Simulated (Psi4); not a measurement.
**AsH3 (SMILES [AsH3]): M06-L/cc-pVTZ**

Aim: the vertical ionisation energy of AsH3 at M06-L/cc-pVTZ, from 2 runs. 

The calculation is run with Psi4 1.11.

1 further run of the same task is left out (set aside as unsound or not needed).

**What was measured.**

From NIST CCCBDB, for the gas: dipole moment 0.2 D.

How close the calculation comes is told below.

## Step 1: The structure to begin with

The species is AsH3 (4 atoms), meant as a singlet with charge 0. SMILES: `[AsH3]`. The shape is that of a PBE0-D4/def2-TZVP optimisation.

Bond lengths: As1–H2 1.522 Å, As1–H3 1.522 Å, As1–H4 1.522 Å. Angles: H2–As1–H3 92.0°, H2–As1–H4 92.0°, H3–As1–H4 92.0°.

## Step 2: Energy and gradient at M06-L/cc-pVTZ

input.in reads:

```
memory 1.6 GB

molecule system {
  0 1
  As    -0.215800     0.487600    -0.346000
  H      0.349900     0.630300     1.059400
  H     -1.068000    -0.705500     0.061100
  H      0.933900    -0.412500    -0.774500
  symmetry c1
}

set {
  puream true
  e_convergence 1e-09
  d_convergence 1e-08
  scf_type pk
  dft_radial_points 99
  dft_spherical_points 590
}

e, wfn = gradient("m06-l/cc-pVTZ", return_wfn=True)
```

Command:

```
$ psi4 -n 1 input.in input.out
```

input.out, shortened:

```text
[...]
  Running in c1 symmetry.
[...]
  Nuclear repulsion =   35.153177936618192
[...]
  Multiplicity = 1
[...]
  Nalpha       = 18
  Nbeta        = 18
[...]
    Number of basis functions: 85
[...]
   @RKS iter   1: -2236.56824985318690   -1.98160e+00   2.47667e-02 ADIIS/DIIS
[...]
   @RKS iter  10: -2237.64257088379372   -8.18545e-12   4.37240e-09 DIIS
[...]
    Orbital Energies [Eh]
    ---------------------
    Doubly Occupied:
       1A   -425.162821     2A    -53.721771     3A    -47.904389
       4A    -47.904389     5A    -47.902932     6A     -6.988129
       7A     -4.993792     8A     -4.993792     9A     -4.988377
      10A     -1.547531    11A     -1.547531    12A     -1.543609
      13A     -1.543609    14A     -1.541739    15A     -0.593522
      16A     -0.338345    17A     -0.338341    18A     -0.247412
[...]
  @RKS Final Energy: -2237.64257088379372
   => Energetics <=
    Nuclear Repulsion Energy =             35.1531779366181922
    One-Electron Energy =               -3186.6419772012040994
    Two-Electron Energy =                 997.9811879957267138
    DFT Exchange-Correlation Energy =     -84.1349596149343171
    Empirical Dispersion Energy =           0.0000000000000000
    VV10 Nonlocal Energy =                  0.0000000000000000
    Total Energy =                      -2237.6425708837937236
[...]
 Multipole Moments:
 ------------------------------------------------------------------------------------
     Multipole            Electronic (a.u.)      Nuclear  (a.u.)        Total (a.u.)
 ------------------------------------------------------------------------------------
 L = 1.  Multiply by 2.5417464519 to convert [e a0] to [Debye]
 Dipole X            :         -0.8344074            0.8719188            0.0375113
 Dipole Y            :          1.8853987           -1.9702011           -0.0848023
 Dipole Z            :         -1.3378123            1.3979791            0.0601668
 Magnitude           :                                                    0.1105377
[...]
  -Total Gradient:
     Atom            X                  Y                   Z
    ------   -----------------  -----------------  -----------------
       1       -0.000163401656     0.000348062193    -0.000246719331
       2        0.000015837904    -0.000153992249    -0.000035717478
       3        0.000146356782    -0.000025811217     0.000056544340
       4       -0.000042989967    -0.000062824523     0.000144739827
[...]
```

Run time: 89 s. Hardware: 1 thread of Intel Xeon Platinum 8259CL at 2.50GHz (Skylake/Cascade Lake), shared host; peak memory 1.8 GiB.

## Step 3: The doublet cation

run_ase.py reads:

```python
import numpy as np
from ase.calculators.psi4 import Psi4
from ase import Atoms

atoms = Atoms(['As', 'H', 'H', 'H'], positions=[
    [-0.215800, 0.487600, -0.346000],
    [0.349900, 0.630300, 1.059400],
    [-1.068000, -0.705500, 0.061100],
    [0.933900, -0.412500, -0.774500],
])
calc = Psi4(atoms=atoms, method='m06-l', basis='cc-pVTZ', memory='1600MB', num_threads=1, charge=1, multiplicity=2, label='calc', reference='uks')
calc.psi4.set_options({'puream': True, 'e_convergence': 1e-09, 'd_convergence': 1e-08, 'scf_type': 'pk', 'dft_radial_points': 99, 'dft_spherical_points': 590, 'maxiter': 100})
atoms.calc = calc

forces = atoms.get_forces()
print(f'energy: {atoms.get_potential_energy():.6f} eV')
print('forces / eV A^-1')
print(np.round(forces, 5))
```

Command:

```
$ python run_ase.py
```

calc.dat, shortened:

```text
[...]
  Running in c1 symmetry.
[...]
  Nuclear repulsion =   35.153177936618192
[...]
  Multiplicity = 2
[...]
  Nalpha       = 18
  Nbeta        = 17
[...]
    Number of basis functions: 85
[...]
   @UKS iter   1: -2236.44048030243084   -1.85383e+00   2.30452e-02 DIIS/ADIIS
[...]
   @UKS iter  11: -2237.26391317395792   -2.27374e-12   3.97477e-09 DIIS
[...]
   @S^2 Observed:                7.517578643E-01
[...]
  @UKS Final Energy: -2237.26391317395792
   => Energetics <=
    Nuclear Repulsion Energy =             35.1531779366181922
    One-Electron Energy =               -3174.8659437049655025
    Two-Electron Energy =                 986.3059425775736599
    DFT Exchange-Correlation Energy =     -83.8570899831841530
    Empirical Dispersion Energy =           0.0000000000000000
    VV10 Nonlocal Energy =                  0.0000000000000000
    Total Energy =                      -2237.2639131739579170
[...]
 Multipole Moments:
 ------------------------------------------------------------------------------------
     Multipole            Electronic (a.u.)      Nuclear  (a.u.)        Total (a.u.)
 ------------------------------------------------------------------------------------
 L = 1.  Multiply by 2.5417464519 to convert [e a0] to [Debye]
 Dipole X            :         -0.8019979            0.8719188            0.0699209
 Dipole Y            :          1.8122098           -1.9702011           -0.1579913
 Dipole Z            :         -1.2858831            1.3979791            0.1120960
 Magnitude           :                                                    0.2059507
[...]
  -Total Gradient:
     Atom            X                  Y                   Z
    ------   -----------------  -----------------  -----------------
       1       -0.021019841087     0.047476822724    -0.033686807772
       2        0.004424862771    -0.023206151890     0.002439966376
       3        0.017619020833    -0.010772150891     0.011729179336
       4       -0.001010693793    -0.013507101337     0.019509184193
[...]
```

Standard output:

```text
energy: -60879.051980 eV
forces / eV A^-1
[[ 1.08088 -2.44136  1.73225]
 [-0.22754  1.19331 -0.12547]
 [-0.90601  0.55393 -0.60314]
 [ 0.05197  0.69456 -1.0032 ]]
```

Wall time 1.7 min (1 thread of Intel Xeon Platinum 8259CL at 2.50GHz (Skylake/Cascade Lake), shared host); peak memory 1.8 GiB.

## Step 4: What came out

Level: M06-L/cc-pVTZ.

| quantity | value |
| --- | --- |
| singlet AsH3: total energy | -2237.64257 Eh |
| singlet AsH3: dipole moment | 0.28 D |
| singlet AsH3: HOMO energy | -6.73 eV |
| singlet AsH3: LUMO energy | 0.25 eV |
| singlet AsH3: HOMO–LUMO gap | 6.98 eV |
| singlet AsH3: largest force on an atom | 0.023 eV/Å |
| doublet cation: total energy | -2237.26391 Eh |
| doublet cation: HOMO energy (highest over α and β) | -15.78 eV |
| doublet cation: LUMO energy (lowest over α and β) | -14.01 eV |
| doublet cation: ⟨S²⟩ | 0.752 |
| doublet cation: largest force on an atom | 3.183 eV/Å |
| vertical ionisation energy (to the doublet cation) | 10.304 eV |

In words: Removing an electron at fixed nuclei costs 10.30 eV (238 kcal/mol). −ε(HOMO) before ionisation, 6.73 eV, is 3.57 eV below this ionisation energy. At M06-L/cc-pVTZ: The measured dipole moment is 0.20 D (NIST CCCBDB); the computed value is 0.08 D (40 %) too high.
